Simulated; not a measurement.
# Be6BP2: from a guess to a relaxed structure, part 3 of 3

Aim: relax a trial structure of Be6BP2 and see where it ends.

DFT PBE, scalar-relativistic, plane waves, PAW. The steps go on from the part before.

### 4 Coarse relaxation, continued

The end of the coarse run is made exact in the group found at a tolerance of 0.06 Å and reduced to its primitive cell.

input.yaml

```yaml
crystal:
  lattice:
    - [5.5424092385, 0.0, 0.0]
    - [-2.7712046193, 4.7998671987, 0.0]
    - [0.0, 0.0, 3.2533351108]
  atoms:
    - { symbol: Be, position: [0.2298646578, 0.0, 0.0] }
    - { symbol: Be, position: [0.0, 0.2298646578, 0.0] }
    - { symbol: Be, position: [0.7701353422, 0.7701353422, 0.0] }
    - { symbol: Be, position: [0.6466806459, 0.0, 0.5] }
    - { symbol: Be, position: [0.0, 0.6466806459, 0.5] }
    - { symbol: Be, position: [0.3533193541, 0.3533193541, 0.5] }
    - { symbol: B, position: [0.0, 0.0, 0.5] }
    - { symbol: P, position: [0.3333333333, 0.6666666667, 0.0] }
    - { symbol: P, position: [0.6666666667, 0.3333333333, 0.0] }
basis:
  ecutwfc: 420
kpoints:
  mp_grid: { grid: [6, 6, 6] }
hamiltonian:
  xc: pbe
scf:
  occupations: { method: gaussian, width: 0.1 }
  lower_state_search: "off"
output:
  forces: true
  stress: true
  eigenvalues: true
relax:
  adjacent_minimum: "off"
  f_tol: 0.04
  max_steps: 70
  cell: { stress_tol: 0.4 }
```

Command:

```
> dft run input.yaml --threads 1 --pin off --max-ram 2560MiB --backend cpu --events-out ev --progress --plain --runs-dir out
```

What it wrote, shortened:

```text
[...]
relax step   3: F+E_penalty+E_count = -2223.63593661 eV  Δ(F+E_penalty+E_count) = +8.420e-5 eV  max|allowed force component| = 3.771e-2 eV/Å  Δτ_max = 0.0000 Å  P = -0.205 GPa  Ω = 86.298 Å³  stress off target by 3.85e-1 GPa  SCF on the basis re-selected at this cell (its energy is not [...]
SCF converged after 7 iterations
Free energy (F): -2223.635937 eV
[...]
E sigma→0 (E₀):  -2223.634038 eV
[...]
    - { symbol: Be, position: [0.6474608252052987, 2.4953124561535303e-20, 0.5000000000000001] }
    - { symbol: Be, position: [0.0, 0.6474608252052987, 0.5000000000000001] }
    - { symbol: Be, position: [0.3525391747947013, 0.3525391747947012, 0.5000000000000001] }
    - { symbol: B, position: [2.3752970902961438e-20, 3.011756027405858e-20, 0.5000000000000001] }
    - { symbol: P, position: [0.33333333333333337, 0.6666666666666666, 0.0] }
    - { symbol: P, position: [0.6666666666666667, 0.3333333333333333, 0.0] }
```

Run time: 8.1 s. Hardware: 1 thread of Intel Xeon Platinum 8488C (Sapphire Rapids), shared host; peak memory 0.41 GiB.

### 5 Final relaxation

The end of the coarse run is made exact in the group found at a tolerance of 0.06 Å and reduced to its primitive cell.

input.yaml

```yaml
crystal:
  lattice:
    - [5.5447675162, 0.0, 0.0]
    - [-2.7723837581, 4.8019095271, 0.0]
    - [0.0, 0.0, 3.2411648949]
  atoms:
    - { symbol: Be, position: [0.2298896266, 0.0, 0.0] }
    - { symbol: Be, position: [0.0, 0.2298896266, 0.0] }
    - { symbol: Be, position: [0.7701103734, 0.7701103734, 0.0] }
    - { symbol: Be, position: [0.6474608252, 0.0, 0.5] }
    - { symbol: Be, position: [0.0, 0.6474608252, 0.5] }
    - { symbol: Be, position: [0.3525391748, 0.3525391748, 0.5] }
    - { symbol: B, position: [0.0, 0.0, 0.5] }
    - { symbol: P, position: [0.3333333333, 0.6666666667, 0.0] }
    - { symbol: P, position: [0.6666666667, 0.3333333333, 0.0] }
basis:
  ecutwfc: 420
kpoints:
  mp_grid: { grid: [12, 12, 12] }
hamiltonian:
  xc: pbe
scf:
  occupations: { method: gaussian, width: 0.1 }
output:
  forces: true
  stress: true
  eigenvalues: true
relax:
  adjacent_minimum: "off"
  f_tol: 0.01
  max_steps: 80
  cell: { stress_tol: 0.05 }
```

Command:

```
> dft run input.yaml --threads 1 --pin off --max-ram 2560MiB --backend cpu --events-out ev --progress --plain --runs-dir out
```

What it wrote:

```text
Warning: RAYON_NUM_THREADS=1 ignored (pool sized by the plan → 1); use --threads N
[... 10 set-up lines as earlier in the session ...]
Crystal: 9 atoms, lattice volume = 86.298 Å³
Basis set: ecut = 420 eV, 1703 PW (Γ), exchange–correlation on 80×80×48 points (8 copies of the dense FFT grid, shifted against one another)
Bands: 22, of which v1, the nominal top of the filled ones, is band 13 counted from 1 (12 counted from 0)
[... 1 set-up line as earlier in the session ...]
Space group: P-62m (ITA 189), of the structure as read, at distance tolerance 4.4e-5 Å
k-points: 133 of 1728 (time reversal used)
[... 10 set-up lines as earlier in the session ...]
SCF iter   1: F=—  HF=-2223.689289 eV  |F-HF|=—  |Δ(HF+E_count)|=         —  Δρ=6.30e-3  dr2=7.41e-2  ethr=1.77e-3  ⟨swp⟩=7.6  Hψ=18637  notcnv=0  defer=31
preconditioner: auto → none  [metal: Δε(μ)=0.065 eV  Ē_g=9.789 eV  σ=0.100 eV  W_gap=0.35  n_scr=8 (ndim 8)  ℏωp=20.0 eV  f_vac=0.000  D(μ)=1.09/eV (n_scr^D=6)  sad-step TF]
SCF iter   2: F=—  HF=-2223.675146 eV  |F-HF|=—  |Δ(HF+E_count)|=   1.41e-2  Δρ=3.70e-3  dr2=2.65e-2  ethr=2.96e-4  ⟨swp⟩=1.0  Hψ=3990  notcnv=0  defer=36
SCF iter   3: F=—  HF=-2223.667156 eV  |F-HF|=—  |Δ(HF+E_count)|=   7.99e-3  Δρ=7.79e-4  dr2=8.64e-4  ethr=1.06e-4  ⟨swp⟩=2.6  Hψ=4032  notcnv=0  defer=36
SCF iter   4: F=—  HF=-2223.666914 eV  |F-HF|=—  |Δ(HF+E_count)|=   2.42e-4  Δρ=2.17e-4  dr2=1.08e-4  ethr=3.46e-6  ⟨swp⟩=2.0  Hψ=3875  notcnv=0  defer=36
SCF iter   5: F=—  HF=-2223.666898 eV  |F-HF|=—  |Δ(HF+E_count)|=   1.53e-5  Δρ=1.74e-4  dr2=7.97e-5  ethr=4.34e-7  ⟨swp⟩=2.0  Hψ=4066  notcnv=0  defer=36
SCF iter   6: F=—  HF=-2223.666808 eV  |F-HF|=—  |Δ(HF+E_count)|=   8.99e-5  Δρ=5.92e-5  dr2=8.02e-6  ethr=3.19e-7  ⟨swp⟩=2.3  Hψ=3878  notcnv=0  defer=45
SCF iter   7: F=-2223.666806 eV  HF=-2223.666806 eV  |F-HF|=4.81e-8  |Δ(HF+E_count)|=   2.39e-6  Δρ=5.39e-6  dr2=5.78e-8  ethr=4.00e-10  ⟨swp⟩=8.3  Hψ=15905  notcnv=0
SCF 1 converged in 7 iterations: F = -2223.666806 eV  dr2 = 5.78e-8
relax step   1: F+E_penalty+E_count = -2223.66680596 eV  Δ(F+E_penalty+E_count) = +0.000e0 eV  max|allowed force component| = 4.138e-2 eV/Å  Δτ_max = 0.0000 Å  P = -0.184 GPa  Ω = 86.298 Å³  (7 SCF iters, dr2 threshold 1.00e-7 eV, accepted)
Crystal: 9 atoms, lattice volume = 86.264 Å³
[... 2 set-up lines as earlier in the session ...]
iter 1 solved again at ethr=5.98e-7 eV; its pass at ethr=3.10e-3 eV (dr2=1.49e-4 eV) is discarded
SCF iter   1: F=—  HF=-2223.667397 eV  |F-HF|=—  |Δ(HF+E_count)|=         —  Δρ=3.07e-4  dr2=1.53e-4  ethr=5.98e-7  ⟨swp⟩=2.3  Hψ=16231  notcnv=0
preconditioner: auto → none  [metal: Δε(μ)=0.044 eV  Ē_g=9.812 eV  σ=0.100 eV  W_gap=0.24  n_scr=8 (ndim 8)  ℏωp=20.0 eV  f_vac=0.000  D(μ)=1.29/eV (n_scr^D=6)]
SCF iter   2: F=—  HF=-2223.667294 eV  |F-HF|=—  |Δ(HF+E_count)|=   1.04e-4  Δρ=1.45e-4  dr2=3.25e-5  ethr=5.98e-7  ⟨swp⟩=2.0  Hψ=4139  notcnv=0
SCF iter   3: F=—  HF=-2223.667288 eV  |F-HF|=—  |Δ(HF+E_count)|=   5.71e-6  Δρ=7.76e-5  dr2=4.93e-6  ethr=1.30e-7  ⟨swp⟩=2.3  Hψ=4156  notcnv=0
SCF iter   4: F=-2223.667288 eV  HF=-2223.667288 eV  |F-HF|=1.02e-7  |Δ(HF+E_count)|=   2.46e-7  Δρ=3.49e-5  dr2=5.75e-7  ethr=2.44e-9  ⟨swp⟩=3.6  Hψ=11244  notcnv=0
SCF 2 converged in 4 iterations: F = -2223.667288 eV  dr2 = 5.75e-7
relax step   2: F+E_penalty+E_count = -2223.66728783 eV  Δ(F+E_penalty+E_count) = -4.819e-4 eV  max|allowed force component| = 4.131e-3 eV/Å  Δτ_max = 0.0031 Å  P = -0.092 GPa  Ω = 86.264 Å³  energy of the carried Pulay correction = +1.168e-5 eV  (4 SCF iters, dr2 threshold 6.11e-7 eV, accepted)
Crystal: 9 atoms, lattice volume = 86.240 Å³
iter 1 solved again at ethr=3.50e-8 eV; its pass at ethr=3.10e-3 eV (dr2=8.74e-6 eV) is discarded
SCF iter   1: F=—  HF=-2223.667605 eV  |F-HF|=—  |Δ(HF+E_count)|=         —  Δρ=8.46e-5  dr2=9.17e-6  ethr=3.50e-8  ⟨swp⟩=2.1  Hψ=16327  notcnv=0
preconditioner: auto → none  [metal: Δε(μ)=0.037 eV  Ē_g=9.812 eV  σ=0.100 eV  W_gap=0.20  n_scr=8 (ndim 8)  ℏωp=20.0 eV  f_vac=0.000  D(μ)=1.25/eV (n_scr^D=6)]
SCF iter   2: F=-2223.667532 eV  HF=-2223.667532 eV  |F-HF|=7.95e-8  |Δ(HF+E_count)|=   7.28e-5  Δρ=2.70e-5  dr2=4.31e-7  ethr=2.62e-9  ⟨swp⟩=4.2  Hψ=13454  notcnv=0
SCF 3 converged in 2 iterations: F = -2223.667532 eV  dr2 = 4.31e-7
relax step   3: F+E_penalty+E_count = -2223.66753221 eV  Δ(F+E_penalty+E_count) = -2.444e-4 eV  max|allowed force component| = 9.220e-3 eV/Å  Δτ_max = 0.0009 Å  P = -0.073 GPa  Ω = 86.240 Å³  energy of the carried Pulay correction = +2.002e-5 eV  (2 SCF iters, dr2 threshold 6.56e-7 eV, accepted)
Crystal: 9 atoms, lattice volume = 86.217 Å³
iter 1 solved again at ethr=1.51e-8 eV; its pass at ethr=3.10e-3 eV (dr2=3.78e-6 eV) is discarded
SCF iter   1: F=—  HF=-2223.667626 eV  |F-HF|=—  |Δ(HF+E_count)|=         —  Δρ=5.06e-5  dr2=3.85e-6  ethr=1.51e-8  ⟨swp⟩=1.1  Hψ=14252  notcnv=0
preconditioner: auto → none  [metal: Δε(μ)=0.037 eV  Ē_g=9.814 eV  σ=0.100 eV  W_gap=0.20  n_scr=8 (ndim 8)  ℏωp=20.0 eV  f_vac=0.000  D(μ)=1.25/eV (n_scr^D=6)]
SCF iter   2: F=—  HF=-2223.667555 eV  |F-HF|=—  |Δ(HF+E_count)|=   7.03e-5  Δρ=2.71e-5  dr2=1.36e-6  ethr=1.51e-8  ⟨swp⟩=2.0  Hψ=4182  notcnv=0
SCF iter   3: F=—  HF=-2223.667555 eV  |F-HF|=—  |Δ(HF+E_count)|=   3.19e-7  Δρ=1.32e-5  dr2=1.31e-7  ethr=5.46e-9  ⟨swp⟩=2.5  Hψ=4155  notcnv=0
SCF iter   4: F=-2223.667555 eV  HF=-2223.667555 eV  |F-HF|=8.57e-10  |Δ(HF+E_count)|=   2.14e-8  Δρ=3.78e-6  dr2=7.46e-9  ethr=1.32e-10  ⟨swp⟩=4.0  Hψ=8264  notcnv=0
SCF 4 converged in 4 iterations: F = -2223.667555 eV  dr2 = 7.46e-9
relax step   4: F+E_penalty+E_count = -2223.66755499 eV  Δ(F+E_penalty+E_count) = -2.279e-5 eV  max|allowed force component| = 7.250e-3 eV/Å  Δτ_max = 0.0002 Å  P = -0.042 GPa  Ω = 86.217 Å³  energy of the carried Pulay correction = +2.813e-5 eV  (4 SCF iters, dr2 threshold 3.31e-8 eV, accepted)
Crystal: 9 atoms, lattice volume = 86.190 Å³
iter 1 solved again at ethr=7.66e-8 eV; its pass at ethr=3.10e-3 eV (dr2=1.92e-5 eV) is discarded
SCF iter   1: F=—  HF=-2223.667649 eV  |F-HF|=—  |Δ(HF+E_count)|=         —  Δρ=8.21e-5  dr2=1.93e-5  ethr=7.66e-8  ⟨swp⟩=1.3  Hψ=14441  notcnv=0
preconditioner: auto → none  [metal: Δε(μ)=0.034 eV  Ē_g=9.816 eV  σ=0.100 eV  W_gap=0.19  n_scr=8 (ndim 8)  ℏωp=20.0 eV  f_vac=0.000  D(μ)=1.25/eV (n_scr^D=6)]
SCF iter   2: F=—  HF=-2223.667578 eV  |F-HF|=—  |Δ(HF+E_count)|=   7.11e-5  Δρ=5.47e-5  dr2=8.58e-6  ethr=7.66e-8  ⟨swp⟩=2.0  Hψ=4299  notcnv=0
SCF iter   3: F=—  HF=-2223.667575 eV  |F-HF|=—  |Δ(HF+E_count)|=   2.82e-6  Δρ=1.28e-5  dr2=1.63e-7  ethr=3.43e-8  ⟨swp⟩=2.4  Hψ=4057  notcnv=0
SCF iter   4: F=—  HF=-2223.667573 eV  |F-HF|=—  |Δ(HF+E_count)|=   1.81e-6  Δρ=2.00e-6  dr2=1.36e-9  ethr=2.87e-11  ⟨swp⟩=3.1  Hψ=11544  notcnv=0
SCF iter   5: F=-2223.667573 eV  HF=-2223.667573 eV  |F-HF|=1.59e-11  |Δ(HF+E_count)|=  5.46e-12  Δρ=4.99e-7  dr2=1.15e-10  ethr=5.44e-12  ⟨swp⟩=1.7  Hψ=8079  notcnv=0
SCF 5 converged in 5 iterations: F = -2223.667573 eV  dr2 = 1.15e-10
relax step   5: F+E_penalty+E_count = -2223.66757325 eV  Δ(F+E_penalty+E_count) = -1.826e-5 eV  max|allowed force component| = 2.689e-3 eV/Å  Δτ_max = 0.0007 Å  P = -0.001 GPa  Ω = 86.190 Å³  energy of the carried Pulay correction = +3.746e-5 eV  (5 SCF iters, dr2 threshold 7.18e-9 eV, accepted)
[... 1 set-up line as earlier in the session ...]
iter 1 solved again at ethr=1.01e-6 eV; its pass at ethr=3.10e-3 eV (dr2=2.53e-4 eV) is discarded
SCF iter   1: F=—  HF=-2223.667604 eV  |F-HF|=—  |Δ(HF+E_count)|=         —  Δρ=3.34e-6  dr2=2.19e-9  ethr=1.01e-6  ⟨swp⟩=2.3  Hψ=24532  notcnv=0
eigensolver tolerance schedule: the retry pair's looser diagonalisation over-reported the residual by 115537.54 of it (diagonalisation noise at an unbounded share of the residual, at the tolerance the schedule requests for it); recorded, not acted on — ethr = c·dr2/N_el stays at c = 1.0e-1
preconditioner: auto → none  [metal: Δε(μ)=0.036 eV  Ē_g=9.816 eV  σ=0.100 eV  W_gap=0.20  n_scr=8 (ndim 8)  ℏωp=20.0 eV  f_vac=0.000  D(μ)=1.25/eV (n_scr^D=6)]
SCF iter   2: F=—  HF=-2223.667535 eV  |F-HF|=—  |Δ(HF+E_count)|=   6.96e-5  Δρ=1.73e-6  dr2=8.20e-10  ethr=8.75e-12  ⟨swp⟩=3.6  Hψ=6484  notcnv=0
SCF iter   3: F=—  HF=-2223.667535 eV  |F-HF|=—  |Δ(HF+E_count)|=  7.95e-10  Δρ=1.15e-6  dr2=2.26e-10  ethr=3.28e-12  ⟨swp⟩=2.1  Hψ=4193  notcnv=0
SCF iter   4: F=—  HF=-2223.667535 eV  |F-HF|=—  |Δ(HF+E_count)|=  8.53e-10  Δρ=2.79e-7  dr2=1.68e-10  ethr=1.00e-12  ⟨swp⟩=5.7  Hψ=11356  notcnv=0
SCF iter   5: F=-2223.667535 eV  HF=-2223.667535 eV  |F-HF|=8.19e-12  |Δ(HF+E_count)|=  2.91e-11  Δρ=8.18e-8  dr2=1.09e-11  ethr=1.00e-12  ⟨swp⟩=2.5  Hψ=9647  notcnv=0
SCF 6 converged in 5 iterations: F = -2223.667535 eV  dr2 = 1.09e-11
relax step   6: F+E_penalty+E_count = -2223.66753454 eV  Δ(F+E_penalty+E_count) = +3.871e-5 eV  max|allowed force component| = 2.691e-3 eV/Å  Δτ_max = 0.0000 Å  P = -0.002 GPa  Ω = 86.190 Å³  stress off target by 3.47e-3 GPa  SCF on the basis re-selected at this cell (its energy is not comparable with the rows above)  (5 SCF iters)
basis re-selected at this cell: Δ(F+E_penalty+E_count) = +3.871e-5 eV, ΔP = -0.001 GPa vs the last step (what re-selecting the basis moved, of the pressure what is left beyond the Pulay correction that the steps carried, after the strain that the cell walked since its last selection, with what the two solves' SCF thresholds leave and, on support functions, any second-order correction that the steps lacked; it is no measure of the basis error at this ecutwfc). This SCF's stress stands 3.47e-3 GPa from its target on what of the cell is left free (relax.cell.stress_tol is 5.00e-2 GPa) and its largest allowed force component is 2.69e-3 eV/Å (relax.f_tol is 1.00e-2 eV/Å): within both
SCF converged after 5 iterations
Free energy (F): -2223.667535 eV
Harris-Foulkes:  -2223.667535 eV  (|F-HF|=8.19e-12)
Internal energy: -2223.661279 eV  (E = F + TS)
E sigma→0 (E₀):  -2223.664407 eV
Entropy (-TS):   -0.006255 eV (-0.695 meV/atom)
Fermi energy:    9.347161 eV
--- Per-component energies (eV) ---
  E_band       = 79.931925
  E_kinetic    = 315.045743
  E_local      = -86.878426  (includes V_loc(G=0)·N_el)
  E_nonlocal   = 105.272236
  E_hartree    = 29.505958
  E_xc         = -275.175503
  E_vxc        = -286.615864  (∫ρ·V_xc dr)
  E_paw        = -1574.272652  (= ΣΔE_a)
  E_vpaw       = -25.903679  (= ΣTr[D̂ρ^β])
  E_aug_tail   = 0.000000  (compensation charges beyond the density's cutoff)
  E_ewald      = -737.158636
  E_smearing   = -0.006255  (= −TS)
  E_closure    = 0.000000  (closes the sum)
  Σ components = -2223.667535   (vs F -2223.667535, Δ=0.00e0)
--- Forces (eV/Å), atoms counted from 1 ---
  atom   1  Be     0.00143364    -0.00000000     0.00000000
  atom   2  Be    -0.00071682     0.00124157     0.00000000
  atom   3  Be    -0.00071682    -0.00124157    -0.00000000
  atom   4  Be    -0.00269090    -0.00000000     0.00000000
  atom   5  Be     0.00134545    -0.00233039    -0.00000000
  atom   6  Be     0.00134545     0.00233039     0.00000000
  atom   7  B      0.00000000    -0.00000000     0.00000000
  atom   8  P     -0.00000000     0.00000000     0.00000000
  atom   9  P      0.00000000     0.00000000    -0.00000000
  max |Σ_I F_I| component: 9.01e-17 eV/Å
--- Stress (GPa, compression-positive) ---
       -0.000663       0.000000       0.000000
        0.000000      -0.000663      -0.000000
        0.000000      -0.000000      -0.003467
  P = ⅓ Tr σ = -0.0016 GPa (-0.016 kbar)
--- Band table (eV; the first three rows and the last of 133) ---
  k-point 0: bands = ["-5.0357", "-1.9998", "-0.6359", "1.7088", "1.7088", "2.1189", "2.1189", "5.6431", "8.7489", "8.7489", "9.4554", "9.9869", "11.0538", "12.2224", "12.2224", "12.4730", "12.4730", "12.5491", "13.7362", "13.9790", "13.9790", "14.4548"]
  k-point 1: bands = ["-4.9639", "-1.9232", "-0.5753", "1.7657", "1.7657", "2.1953", "2.1953", "5.0988", "8.6417", "8.6417", "8.7441", "9.1977", "11.7967", "11.8400", "11.8400", "12.3949", "12.3949", "13.0789", "13.4073", "13.4073", "14.6413", "14.7389"]
  k-point 2: bands = ["-4.7522", "-1.6984", "-0.4050", "1.9302", "1.9302", "2.4237", "2.4237", "3.9741", "7.4430", "7.7602", "8.2446", "8.2446", "11.2475", "11.2475", "11.5302", "11.5302", "13.2905", "13.4379", "13.4379", "13.9103", "15.6795", "16.3999"]
  k-point 132: bands = ["-2.2339", "-2.2339", "0.2504", "0.7888", "1.8214", "1.8214", "4.2197", "4.7810", "4.7810", "6.0075", "6.0075", "7.9410", "8.8009", "10.4321", "10.4321", "11.0263", "11.0263", "11.3586", "12.3427", "14.5081", "14.5081", "14.9069"]
--- Relaxed structure (5 steps of the walk, 5 accepted, 1 SCFs on fresh bases) ---
  F+E_penalty+E_count = -2223.66753454 eV   max|allowed force component| = 2.691e-3 eV/Å   (the final SCF, on the basis selected at the relaxed cell)
  cell:  # Å, volume = 86.1900 Å³
    - [5.537293872834193, -4.027539079150764e-34, -1.0676357137480737e-20]
    - [-2.7686469364170967, 4.795437162094331, 5.338178568740578e-21]
    - [-6.240808809088003e-21, 1.4125661613100465e-34, 3.245870847347578]
  atoms:
    - { symbol: Be, position: [0.22932941406679877, 2.5087292331098884e-21, 1.773348187112095e-20] }
    - { symbol: Be, position: [-9.5681887946103e-42, 0.22932941406679877, -8.86674093556031e-21] }
    - { symbol: Be, position: [0.7706705859332013, 0.7706705859332013, -8.866740935560255e-21] }
    - { symbol: Be, position: [0.6471732513999071, 2.508729233109888e-21, 0.49999999999999994] }
    - { symbol: Be, position: [5.551171475641583e-17, 0.6471732513999072, 0.49999999999999994] }
    - { symbol: Be, position: [0.3528267486000929, 0.3528267486000929, 0.49999999999999994] }
    - { symbol: B, position: [1.693798868148369e-20, 2.508729233109848e-21, 0.49999999999999994] }
    - { symbol: P, position: [0.33333333333333326, 0.6666666666666666, -1.0209407859203136e-34] }
    - { symbol: P, position: [0.6666666666666667, 0.33333333333333326, -4.64555367444968e-35] }
```

Run time: 67 s. Hardware: 1 thread of Intel Xeon Platinum 8488C (Sapphire Rapids), shared host; peak memory 0.57 GiB.

Step by step:

| step | energy from step 1 (eV/cell) | largest force component (eV/Å) | pressure (GPa) | volume (Å³) |
| --- | --- | --- | --- | --- |
| 1 | 0.0000 | 0.0414 | -0.18 | 86.30 |
| 2 | -0.0005 | 0.0041 | -0.09 | 86.26 |
| 3 | -0.0007 | 0.0092 | -0.07 | 86.24 |
| 4 | -0.0007 | 0.0073 | -0.04 | 86.22 |
| 5 | -0.0008 | 0.0027 | 0.00 | 86.19 |
| 6 | -0.0007 | 0.0027 | 0.00 | 86.19 |

Step 1 is the start. Step 6 repeats the geometry before it on a plane-wave basis chosen anew for that cell, so its energy need not be comparable with the rows above.

|  | before | after | change |
| --- | --- | --- | --- |
| a (Å) | 5.545 | 5.537 | -0.1 % |
| b (Å) | 5.545 | 5.537 | -0.1 % |
| c (Å) | 3.241 | 3.246 | +0.1 % |
| volume (Å³/atom) | 9.59 | 9.58 | -0.1 % |
| shortest distance (Å) | 1.955 | 1.954 | -0.1 % |
| space group (0.01 Å) | P-62m | P-62m | same |

The run keeps the 12 symmetry operations of the start, so it could not have lowered the symmetry.

### 6 Results

The summary covers parts 1 to 3. Changes of volume or cell count from the first structure of part 1.

| quantity | value |
| --- | --- |
| symmetry at the end (tolerance 0.05 Å) | space group P-62m (No. 189) |
| conventional cell | a = 5.537 Å, b = 5.537 Å, c = 3.246 Å, α = 90.00°, β = 90.00°, γ = 120.00° |
| volume | 9.58 Å³/atom |
| energy over the elements, black P | +0.02 eV/atom |
| gap on the mesh | none (metal) |

**Reading.** The space group P-62m (No. 189) is kept, and the volume per atom shrinks by 7.7 % from the first guess. The formation energy of this structure is too near zero to say whether it is bound against the elements. No finished test with a distortion of lower symmetry is shown, so the end may be a saddle point.
